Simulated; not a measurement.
**W: biaxial against axial strain**

Aim: for W, strain the cell in the xy plane and along z independently.

The COD cell was measured well above room temperature, so it is larger than a cold one.

Method: DFT PBEsol, scalar-relativistic, plane waves, PAW.

**1. The system as given**

Symmetry: Im-3m, No. 229, cubic system. The conventional cell has a = 3.195 Å, b = 3.195 Å, c = 3.195 Å, α = 90.00°, β = 90.00°, γ = 90.00°. W (site symmetry m-3m) is surrounded by 8 W at 2.77 Å.

Coordinates:

```cif
data_structure
_symmetry_space_group_name_H-M 'Im-3m'
_symmetry_Int_Tables_number 229
_cell_length_a 3.1946
_cell_length_b 3.1946
_cell_length_c 3.1946
_cell_angle_alpha 90.000
_cell_angle_beta 90.000
_cell_angle_gamma 90.000
_cell_volume 32.60
loop_
_atom_site_label
_atom_site_type_symbol
_atom_site_symmetry_multiplicity
_atom_site_Wyckoff_symbol
_atom_site_fract_x
_atom_site_fract_y
_atom_site_fract_z
_atom_site_occupancy
W1 W 2 a 0.00000 0.00000 0.00000 1
```

No relaxation comes first: the listed cell is the starting point.

**2. Zero of energy**

Reference values: F = -10256.5492 eV; pressure -11.46 GPa; largest force 0.000 eV/Å; gap on the mesh none (metal). It was computed beforehand with the settings of the runs below.

**3. The scan: biaxial against axial strain**

The cell is strained by p along both x and y and by q along z, with fractional coordinates fixed.

**4. At p = -0.080, q = -0.080**

input.yaml reads:

```yaml
crystal:
  lattice:
    - [-1.469516, 1.469516, 1.469516]
    - [1.469516, -1.469516, 1.469516]
    - [1.469516, 1.469516, -1.469516]
  atoms:
    - { symbol: W, position: [0.0, 0.0, 0.0] }
basis:
  ecutwfc: 420
kpoints:
  mp_grid: { grid: [20, 20, 20] }
hamiltonian:
  xc: pbesol
scf:
  occupations: { method: gaussian, width: 0.15 }
output:
  forces: true
  stress: true
  eigenvalues: true
```

Launch:

```bash
> dft run input.yaml --threads 1 --pin off --max-ram 2560MiB --backend cpu --events-out ev --progress --plain --runs-dir out
```

The log of the run, shortened:

```text
Warning: RAYON_NUM_THREADS=1 ignored (pool sized by the plan → 1); use --threads N
[...]
Pseudopotentials: kind: paw
Pseudopotential: W, paw, valence charge 14, recommended cutoff 420 eV (normal), W.paw
Functional definition: PBEsol
[...]
Crystal: 1 atoms, lattice volume = 12.694 Å³
Basis set: ecut = 420 eV, 249 PW (Γ), exchange–correlation on 36×36×36 points (8 copies of the dense FFT grid, shifted against one another)
Bands: 11, of which v1, the nominal top of the filled ones, is band 7 counted from 1 (6 counted from 0)
Symmetry: 48 space group operations
Space group: Im-3m (ITA 229), of the structure as read, at distance tolerance 2.3e-5 Å
k-points: 256 of 8000
[...]
SCF iter   6: F=-10255.747711 eV  HF=-10255.747711 eV  |F-HF|=2.91e-11  |Δ(HF+E_count)|=  4.91e-10  Δρ=6.21e-7  dr2=3.50e-11  ethr=1.07e-11  ⟨swp⟩=1.6  Hψ=8619  notcnv=0
[...]
SCF converged after 6 iterations
Free energy (F): -10255.747711 eV
[...]
E sigma→0 (E₀):  -10255.744964 eV
Entropy (-TS):   -0.005495 eV (-5.495 meV/atom)
Fermi energy:    28.874008 eV
[...]
--- Forces (eV/Å), atoms counted from 1 ---
  atom   1  W      0.00000000    -0.00000000     0.00000000
[...]
--- Stress (GPa, compression-positive) ---
      105.226041      -0.000000       0.000000
        0.000000     105.226041       0.000000
        0.000000       0.000000     105.226041
  P = ⅓ Tr σ = 105.2260 GPa (1052.260 kbar)
--- Band table (eV; the first three rows and the last of 256) ---
  k-point 0: bands = ["-45.2352", "-8.3074", "-8.3074", "-8.3074", "17.9281", "26.9757", "26.9757", "26.9757", "31.4215", "31.4215", "43.6765"]
[...]
```

Run time: 2.9 s. Hardware: 1 thread of AMD EPYC 7R43 (Zen 3), shared host; peak memory 0.33 GiB.

**5. At p = -0.080, q = 0.000**

Changes to input.yaml since step 4:

```diff
@@ -2,5 +2,5 @@
   lattice:
-    - [-1.469516, 1.469516, 1.469516]
-    - [1.469516, -1.469516, 1.469516]
-    - [1.469516, 1.469516, -1.469516]
+    - [-1.469516, 1.469516, 1.5973]
+    - [1.469516, -1.469516, 1.5973]
+    - [1.469516, 1.469516, -1.5973]
   atoms:
```

Launch:

```bash
> dft run input.yaml --threads 1 --pin off --max-ram 2560MiB --backend cpu --events-out ev --progress --plain --runs-dir out
```

The log of the run, shortened:

```text
[...]
SCF converged after 6 iterations
Free energy (F): -10256.199527 eV
[...]
E sigma→0 (E₀):  -10256.196830 eV
Entropy (-TS):   -0.005394 eV (-5.394 meV/atom)
Fermi energy:    26.257032 eV
[...]
--- Forces (eV/Å), atoms counted from 1 ---
  atom   1  W      0.00000000     0.00000000     0.00000000
[...]
--- Stress (GPa, compression-positive) ---
       66.637702       0.000000       0.000000
        0.000000      66.637702       0.000000
       -0.000000      -0.000000      32.854860
  P = ⅓ Tr σ = 55.3768 GPa (553.768 kbar)
--- Band table (eV; the first three rows and the last of 641) ---
  k-point 0: bands = ["-47.7295", "-11.0568", "-11.0426", "-11.0426", "15.8366", "24.3716", "24.3716", "25.6068", "27.8067", "29.5179", "40.0075"]
[...]
```

It took 5 s on 1 thread of AMD EPYC 7R43 (Zen 3), shared host; peak memory 0.42 GiB.

**6. p = -0.080, q = 0.080**

Changes to input.yaml since step 5:

```diff
@@ -2,5 +2,5 @@
   lattice:
-    - [-1.469516, 1.469516, 1.5973]
-    - [1.469516, -1.469516, 1.5973]
-    - [1.469516, 1.469516, -1.5973]
+    - [-1.469516, 1.469516, 1.725084]
+    - [1.469516, -1.469516, 1.725084]
+    - [1.469516, 1.469516, -1.725084]
   atoms:
```

Launch:

```bash
> dft run input.yaml --threads 1 --pin off --max-ram 2560MiB --backend cpu --events-out ev --progress --plain --runs-dir out
```

The log of the run, shortened:

```text
[...]
SCF converged after 6 iterations
Free energy (F): -10256.286591 eV
[...]
E sigma→0 (E₀):  -10256.283069 eV
Entropy (-TS):   -0.007045 eV (-7.045 meV/atom)
Fermi energy:    24.045396 eV
[...]
--- Forces (eV/Å), atoms counted from 1 ---
  atom   1  W      0.00000000    -0.00000000     0.00000000
[...]
--- Stress (GPa, compression-positive) ---
       34.502577       0.000000      -0.000000
        0.000000      34.502577       0.000000
        0.000000      -0.000000      -2.885369
  P = ⅓ Tr σ = 22.0399 GPa (220.399 kbar)
--- Band table (eV; the first three rows and the last of 641) ---
  k-point 0: bands = ["-49.9108", "-13.4044", "-13.4044", "-13.3984", "14.0917", "22.3471", "22.3471", "24.3551", "24.7720", "27.3998", "37.1167"]
[...]
```

Run time: 7 s. Hardware: 1 thread of AMD EPYC 7R43 (Zen 3), shared host; peak memory 0.45 GiB.

**7. Point p = 0.000, q = -0.080**

Changes to input.yaml since step 6:

```diff
@@ -2,5 +2,5 @@
   lattice:
-    - [-1.469516, 1.469516, 1.725084]
-    - [1.469516, -1.469516, 1.725084]
-    - [1.469516, 1.469516, -1.725084]
+    - [-1.5973, 1.5973, 1.469516]
+    - [1.5973, -1.5973, 1.469516]
+    - [1.5973, 1.5973, -1.469516]
   atoms:
```

Launch:

```bash
> dft run input.yaml --threads 1 --pin off --max-ram 2560MiB --backend cpu --events-out ev --progress --plain --runs-dir out
```

The log of the run, shortened:

```text
[...]
SCF converged after 6 iterations
Free energy (F): -10256.452410 eV
[...]
E sigma→0 (E₀):  -10256.449416 eV
Entropy (-TS):   -0.005989 eV (-5.989 meV/atom)
Fermi energy:    23.944064 eV
[...]
--- Forces (eV/Å), atoms counted from 1 ---
  atom   1  W      0.00000000    -0.00000000    -0.00000000
[...]
--- Stress (GPa, compression-positive) ---
        6.600473       0.000000       0.000000
        0.000000       6.600473      -0.000000
        0.000000      -0.000000      38.465255
  P = ⅓ Tr σ = 17.2221 GPa (172.221 kbar)
--- Band table (eV; the first three rows and the last of 641) ---
  k-point 0: bands = ["-50.1087", "-13.6259", "-13.6259", "-13.5677", "13.9556", "21.8049", "23.0524", "23.0524", "25.3255", "27.0216", "38.0626"]
[...]
```

Run time: 5 s. Hardware: 1 thread of AMD EPYC 7R43 (Zen 3), shared host; peak memory 0.41 GiB.

**8. At p = 0.000, q = 0.080**

input.yaml reads:

```yaml
crystal:
  lattice:
    - [-1.5973, 1.5973, 1.725084]
    - [1.5973, -1.5973, 1.725084]
    - [1.5973, 1.5973, -1.725084]
  atoms:
    - { symbol: W, position: [0.0, 0.0, 0.0] }
basis:
  ecutwfc: 420
kpoints:
  mp_grid: { grid: [20, 20, 20] }
hamiltonian:
  xc: pbesol
scf:
  occupations: { method: gaussian, width: 0.15 }
output:
  forces: true
  stress: true
  eigenvalues: true
  write_density: true
  write_potential: true
  elf: true
  volumetric_format: npy
```

Launch:

```bash
> dft run input.yaml --threads 1 --pin off --max-ram 2560MiB --backend cpu --events-out ev --progress --plain --runs-dir out
```

The log of the run, shortened:

```text
[...]
SCF converged after 6 iterations
Free energy (F): -10256.325015 eV
[...]
E sigma→0 (E₀):  -10256.321967 eV
Entropy (-TS):   -0.006096 eV (-6.096 meV/atom)
Fermi energy:    19.884306 eV
[...]
--- Forces (eV/Å), atoms counted from 1 ---
  atom   1  W      0.00000000    -0.00000000    -0.00000000
[...]
--- Stress (GPa, compression-positive) ---
      -22.665311       0.000000       0.000000
        0.000000     -22.665311      -0.000000
        0.000000      -0.000000     -40.109685
  P = ⅓ Tr σ = -28.4801 GPa (-284.801 kbar)
--- Band table (eV; the first three rows and the last of 641) ---
  k-point 0: bands = ["-54.3370", "-18.0718", "-18.0522", "-18.0522", "10.8377", "18.5881", "18.5881", "19.4242", "21.2543", "22.3423", "33.3526"]
[...]
```

It took 7.7 s on 1 thread of AMD EPYC 7R43 (Zen 3), shared host; peak memory 0.47 GiB.

Axes a, b and c in the maps are those of this run's conventional cell (a, b, c = 3.195, 3.195, 3.450 Å).

Density in a lattice plane of the grid's cell (edges 3.19 and 3.45 Å, at 0.000 of the third edge), which holds W.

Values in e/Å³, 12 rows by 12 columns:
```
4.91 5.00 3.55 1.27 0.44 0.27 0.24 0.27 0.44 1.27 3.55 5.00
3.88 3.28 1.90 0.72 0.37 0.27 0.25 0.27 0.37 0.71 1.90 3.28
1.25 1.05 0.68 0.41 0.31 0.27 0.25 0.27 0.31 0.41 0.68 1.05
0.32 0.32 0.30 0.28 0.27 0.26 0.25 0.26 0.27 0.28 0.30 0.32
0.22 0.23 0.24 0.24 0.25 0.24 0.24 0.24 0.25 0.24 0.24 0.23
0.21 0.21 0.22 0.23 0.24 0.24 0.24 0.24 0.24 0.23 0.22 0.21
0.22 0.23 0.24 0.24 0.25 0.24 0.24 0.24 0.25 0.24 0.24 0.23
0.32 0.32 0.30 0.28 0.27 0.26 0.25 0.26 0.27 0.28 0.30 0.32
1.25 1.05 0.68 0.41 0.31 0.27 0.25 0.27 0.31 0.41 0.68 1.05
3.88 3.28 1.90 0.71 0.37 0.27 0.25 0.27 0.37 0.72 1.90 3.28
4.91 5.00 3.55 1.27 0.44 0.27 0.24 0.27 0.44 1.27 3.55 5.00
3.55 4.82 4.19 1.59 0.49 0.27 0.24 0.27 0.49 1.59 4.19 4.82
```
Columns run along the first of these edges and rows up along the second, over one cell in 12 and 12 even steps from the bottom left corner. Atoms in the plane (fractional): W at (0.00, 0.00).

ELF in the same plane.

Ten even steps from '0' (0.00) to '9' (0.70):
```
1369974223454322479963
6789964224565422469987
9999853335666533358999
8876543346676643345678
4444334456777654433444
2222345567777765543222
1223455666666666554322
3334566666666666665433
4555666665555566666555
5566666665555566666665
4555666665555566666555
3334566666666666665433
1223455666666666554322
2222345567777765543222
4444334456777654433444
8876543346676643345678
9999853335666533358999
6789964224565422469987
1369974223454322479963
0148974223454322479841
```
Columns run along the first of these edges and rows up along the second, over one cell in 22 and 20 even steps from the bottom left corner. Atoms in the plane (fractional): W at (0.00, 0.00).

Both are smooth fields of the valence electrons: close to the nuclei they are not physical.

The highest ELF values outside the cores: 0.53 between the atoms, 1.8 Å from W.

**9. At p = 0.080, q = -0.080**

input.yaml reads:

```yaml
crystal:
  lattice:
    - [-1.725084, 1.725084, 1.469516]
    - [1.725084, -1.725084, 1.469516]
    - [1.725084, 1.725084, -1.469516]
  atoms:
    - { symbol: W, position: [0.0, 0.0, 0.0] }
basis:
  ecutwfc: 420
kpoints:
  mp_grid: { grid: [20, 20, 20] }
hamiltonian:
  xc: pbesol
scf:
  occupations: { method: gaussian, width: 0.15 }
output:
  forces: true
  stress: true
  eigenvalues: true
```

Launch:

```bash
> dft run input.yaml --threads 1 --pin off --max-ram 2560MiB --backend cpu --events-out ev --progress --plain --runs-dir out
```

The log of the run, shortened:

```text
Warning: RAYON_NUM_THREADS=1 ignored (pool sized by the plan → 1); use --threads N
[...]
[... 3 set-up lines as earlier in the session ...]
[...]
Crystal: 1 atoms, lattice volume = 17.493 Å³
Basis set: ecut = 420 eV, 349 PW (Γ), exchange–correlation on 40×40×40 points (8 copies of the dense FFT grid, shifted against one another)
[...]
Fermi energy:    19.982378 eV
[...]
--- Forces (eV/Å), atoms counted from 1 ---
  atom   1  W     -0.00000000     0.00000000     0.00000000
[...]
--- Stress (GPa, compression-positive) ---
      -35.061603       0.000000      -0.000000
        0.000000     -35.061603       0.000000
        0.000000      -0.000000      -3.046025
  P = ⅓ Tr σ = -24.3897 GPa (-243.897 kbar)
--- Band table (eV; the first three rows and the last of 641) ---
  k-point 0: bands = ["-54.1438", "-17.9089", "-17.9089", "-17.7586", "10.9553", "17.8257", "19.8962", "19.8962", "20.4864", "23.0702", "33.5430"]
[...]
```

It took 6 s on 1 thread of AMD EPYC 7R43 (Zen 3), shared host; peak memory 0.45 GiB.

**10. At p = 0.080, q = 0.000**

Changes to input.yaml since step 9:

```diff
@@ -2,5 +2,5 @@
   lattice:
-    - [-1.725084, 1.725084, 1.469516]
-    - [1.725084, -1.725084, 1.469516]
-    - [1.725084, 1.725084, -1.469516]
+    - [-1.725084, 1.725084, 1.5973]
+    - [1.725084, -1.725084, 1.5973]
+    - [1.725084, 1.725084, -1.5973]
   atoms:
```

Launch:

```bash
> dft run input.yaml --threads 1 --pin off --max-ram 2560MiB --backend cpu --events-out ev --progress --plain --runs-dir out
```

The log of the run, shortened:

```text
[...]
SCF converged after 6 iterations
Free energy (F): -10256.013406 eV
[...]
E sigma→0 (E₀):  -10256.010655 eV
Entropy (-TS):   -0.005502 eV (-5.502 meV/atom)
Fermi energy:    18.150435 eV
[...]
--- Forces (eV/Å), atoms counted from 1 ---
  atom   1  W      0.00000000    -0.00000000     0.00000000
[...]
--- Stress (GPa, compression-positive) ---
      -45.876057       0.000000       0.000000
        0.000000     -45.876057       0.000000
        0.000000       0.000000     -29.993752
  P = ⅓ Tr σ = -40.5820 GPa (-405.820 kbar)
--- Band table (eV; the first three rows and the last of 641) ---
  k-point 0: bands = ["-56.1869", "-19.9910", "-19.9910", "-19.9462", "9.5432", "16.6662", "17.5120", "17.5120", "19.3579", "20.4342", "31.8234"]
[...]
```

It took 6.3 s on 1 thread of AMD EPYC 7R43 (Zen 3), shared host; peak memory 0.46 GiB.

**11. At p = 0.080, q = 0.080**

Changes to input.yaml since step 10:

```diff
@@ -2,5 +2,5 @@
   lattice:
-    - [-1.725084, 1.725084, 1.5973]
-    - [1.725084, -1.725084, 1.5973]
-    - [1.725084, 1.725084, -1.5973]
+    - [-1.725084, 1.725084, 1.725084]
+    - [1.725084, -1.725084, 1.725084]
+    - [1.725084, 1.725084, -1.725084]
   atoms:
```

Launch:

```bash
> dft run input.yaml --threads 1 --pin off --max-ram 2560MiB --backend cpu --events-out ev --progress --plain --runs-dir out
```

The log of the run, shortened:

```text
[...]
SCF converged after 6 iterations
Free energy (F): -10255.631668 eV
[...]
E sigma→0 (E₀):  -10255.629303 eV
Entropy (-TS):   -0.004730 eV (-4.730 meV/atom)
Fermi energy:    16.535158 eV
[...]
--- Forces (eV/Å), atoms counted from 1 ---
  atom   1  W     -0.00000000    -0.00000000    -0.00000000
[...]
--- Stress (GPa, compression-positive) ---
      -48.842043       0.000000       0.000000
       -0.000000     -48.842043       0.000000
       -0.000000      -0.000000     -48.842043
  P = ⅓ Tr σ = -48.8420 GPa (-488.420 kbar)
--- Band table (eV; the first three rows and the last of 256) ---
  k-point 0: bands = ["-57.9348", "-21.7740", "-21.7740", "-21.7740", "8.3608", "15.6432", "15.6432", "15.6432", "18.1591", "18.1591", "30.3947"]
[...]
```

It took 3.9 s on 1 thread of AMD EPYC 7R43 (Zen 3), shared host; peak memory 0.38 GiB.

**12. p = -0.080, q = -0.040**

Changes to input.yaml since step 11:

```diff
@@ -2,5 +2,5 @@
   lattice:
-    - [-1.725084, 1.725084, 1.725084]
-    - [1.725084, -1.725084, 1.725084]
-    - [1.725084, 1.725084, -1.725084]
+    - [-1.469516, 1.469516, 1.533408]
+    - [1.469516, -1.469516, 1.533408]
+    - [1.469516, 1.469516, -1.533408]
   atoms:
```

Launch:

```bash
> dft run input.yaml --threads 1 --pin off --max-ram 2560MiB --backend cpu --events-out ev --progress --plain --runs-dir out
```

The log of the run, shortened:

```text
Warning: RAYON_NUM_THREADS=1 ignored (pool sized by the plan → 1); use --threads N
[...]
[... 3 set-up lines as earlier in the session ...]
[...]
Crystal: 1 atoms, lattice volume = 13.245 Å³
Basis set: ecut = 420 eV, 257 PW (Γ), exchange–correlation on 36×36×36 points (8 copies of the dense FFT grid, shifted against one another)
[...]
Fermi energy:    27.522047 eV
[...]
--- Forces (eV/Å), atoms counted from 1 ---
  atom   1  W      0.00000000     0.00000000     0.00000000
[...]
--- Stress (GPa, compression-positive) ---
       84.305879       0.000000       0.000000
        0.000000      84.305879       0.000000
        0.000000      -0.000000      63.815279
  P = ⅓ Tr σ = 77.4757 GPa (774.757 kbar)
--- Band table (eV; the first three rows and the last of 641) ---
  k-point 0: bands = ["-46.5228", "-9.7373", "-9.7248", "-9.7248", "16.8324", "25.5903", "25.5903", "26.2744", "29.5335", "30.5009", "41.7300"]
[...]
```

It took 7 s on 1 thread of AMD EPYC 7R43 (Zen 3), shared host; peak memory 0.43 GiB.

**13. Point p = -0.080, q = 0.040**

Changes to input.yaml since step 12:

```diff
@@ -2,5 +2,5 @@
   lattice:
-    - [-1.469516, 1.469516, 1.533408]
-    - [1.469516, -1.469516, 1.533408]
-    - [1.469516, 1.469516, -1.533408]
+    - [-1.469516, 1.469516, 1.661192]
+    - [1.469516, -1.469516, 1.661192]
+    - [1.469516, 1.469516, -1.661192]
   atoms:
```

Launch:

```bash
> dft run input.yaml --threads 1 --pin off --max-ram 2560MiB --backend cpu --events-out ev --progress --plain --runs-dir out
```

The log of the run, shortened:

```text
[...]
SCF converged after 6 iterations
Free energy (F): -10256.273417 eV
[...]
E sigma→0 (E₀):  -10256.270261 eV
Entropy (-TS):   -0.006311 eV (-6.311 meV/atom)
Fermi energy:    25.108575 eV
[...]
--- Forces (eV/Å), atoms counted from 1 ---
  atom   1  W      0.00000000     0.00000000     0.00000000
[...]
--- Stress (GPa, compression-positive) ---
       50.033311       0.000000      -0.000000
        0.000000      50.033311       0.000000
       -0.000000      -0.000000      11.420847
  P = ⅓ Tr σ = 37.1625 GPa (371.625 kbar)
--- Band table (eV; the first three rows and the last of 641) ---
  k-point 0: bands = ["-48.8563", "-12.2738", "-12.2654", "-12.2654", "14.9267", "23.2977", "23.2977", "24.9693", "26.2258", "28.4802", "38.4786"]
[...]
```

Run time: 5.3 s. Hardware: 1 thread of AMD EPYC 7R43 (Zen 3), shared host; peak memory 0.44 GiB.

**14. At p = -0.040, q = -0.080**

Changes to input.yaml since step 13:

```diff
@@ -2,5 +2,5 @@
   lattice:
-    - [-1.469516, 1.469516, 1.661192]
-    - [1.469516, -1.469516, 1.661192]
-    - [1.469516, 1.469516, -1.661192]
+    - [-1.533408, 1.533408, 1.469516]
+    - [1.533408, -1.533408, 1.469516]
+    - [1.533408, 1.533408, -1.469516]
   atoms:
```

Launch:

```bash
> dft run input.yaml --threads 1 --pin off --max-ram 2560MiB --backend cpu --events-out ev --progress --plain --runs-dir out
```

The log of the run, shortened:

```text
[...]
SCF converged after 6 iterations
Free energy (F): -10256.268597 eV
[...]
E sigma→0 (E₀):  -10256.266211 eV
Entropy (-TS):   -0.004772 eV (-4.772 meV/atom)
Fermi energy:    26.248041 eV
[...]
--- Forces (eV/Å), atoms counted from 1 ---
  atom   1  W      0.00000000     0.00000000     0.00000000
[...]
--- Stress (GPa, compression-positive) ---
       46.613502       0.000000      -0.000000
        0.000000      46.613502      -0.000000
       -0.000000       0.000000      66.811563
  P = ⅓ Tr σ = 53.3462 GPa (533.462 kbar)
--- Band table (eV; the first three rows and the last of 641) ---
  k-point 0: bands = ["-47.7852", "-11.1142", "-11.1142", "-11.0896", "15.7949", "24.2133", "24.9003", "24.9003", "28.1985", "29.1626", "40.7018"]
[...]
```

It took 5.1 s on 1 thread of AMD EPYC 7R43 (Zen 3), shared host; peak memory 0.43 GiB.

**15. At p = -0.040, q = 0.000**

Changes to input.yaml since step 14:

```diff
@@ -2,5 +2,5 @@
   lattice:
-    - [-1.533408, 1.533408, 1.469516]
-    - [1.533408, -1.533408, 1.469516]
-    - [1.533408, 1.533408, -1.469516]
+    - [-1.533408, 1.533408, 1.5973]
+    - [1.533408, -1.533408, 1.5973]
+    - [1.533408, 1.533408, -1.5973]
   atoms:
```

Launch:

```bash
> dft run input.yaml --threads 1 --pin off --max-ram 2560MiB --backend cpu --events-out ev --progress --plain --runs-dir out
```

The log of the run, shortened:

```text
Warning: RAYON_NUM_THREADS=1 ignored (pool sized by the plan → 1); use --threads N
[...]
[... 3 set-up lines as earlier in the session ...]
[...]
Crystal: 1 atoms, lattice volume = 15.023 Å³
Basis set: ecut = 420 eV, 321 PW (Γ), exchange–correlation on 40×40×40 points (8 copies of the dense FFT grid, shifted against one another)
[...]
Fermi energy:    23.888766 eV
[...]
--- Forces (eV/Å), atoms counted from 1 ---
  atom   1  W      0.00000000     0.00000000    -0.00000000
[...]
--- Stress (GPa, compression-positive) ---
       20.597106      -0.000000       0.000000
       -0.000000      20.597106      -0.000000
       -0.000000       0.000000       5.618842
  P = ⅓ Tr σ = 15.6044 GPa (156.044 kbar)
--- Band table (eV; the first three rows and the last of 641) ---
  k-point 0: bands = ["-50.1677", "-13.6775", "-13.6638", "-13.6638", "13.9169", "22.3410", "22.3410", "22.9029", "25.7948", "26.5644", "37.9852"]
[...]
```

Run time: 5.5 s. Hardware: 1 thread of AMD EPYC 7R43 (Zen 3), shared host; peak memory 0.44 GiB.

**16. Point p = -0.040, q = 0.080**

Changes to input.yaml since step 15:

```diff
@@ -2,5 +2,5 @@
   lattice:
-    - [-1.533408, 1.533408, 1.5973]
-    - [1.533408, -1.533408, 1.5973]
-    - [1.533408, 1.533408, -1.5973]
+    - [-1.533408, 1.533408, 1.725084]
+    - [1.533408, -1.533408, 1.725084]
+    - [1.533408, 1.533408, -1.725084]
   atoms:
```

Launch:

```bash
> dft run input.yaml --threads 1 --pin off --max-ram 2560MiB --backend cpu --events-out ev --progress --plain --runs-dir out
```

The log of the run, shortened:

```text
[...]
SCF converged after 6 iterations
Free energy (F): -10256.425406 eV
[...]
E sigma→0 (E₀):  -10256.422205 eV
Entropy (-TS):   -0.006402 eV (-6.402 meV/atom)
Fermi energy:    21.859041 eV
[...]
--- Forces (eV/Å), atoms counted from 1 ---
  atom   1  W     -0.00000000     0.00000000     0.00000000
[...]
--- Stress (GPa, compression-positive) ---
        0.994198       0.000000       0.000000
        0.000000       0.994198      -0.000000
        0.000000       0.000000     -26.991539
  P = ⅓ Tr σ = -8.3344 GPa (-83.344 kbar)
--- Band table (eV; the first three rows and the last of 641) ---
  k-point 0: bands = ["-52.2353", "-15.8713", "-15.8578", "-15.8578", "12.3479", "20.3481", "20.3481", "21.7220", "22.9551", "24.7596", "35.1147"]
[...]
```

It took 6.3 s on 1 thread of AMD EPYC 7R43 (Zen 3), shared host; peak memory 0.45 GiB.

(Part 1 of 2 ends here.)
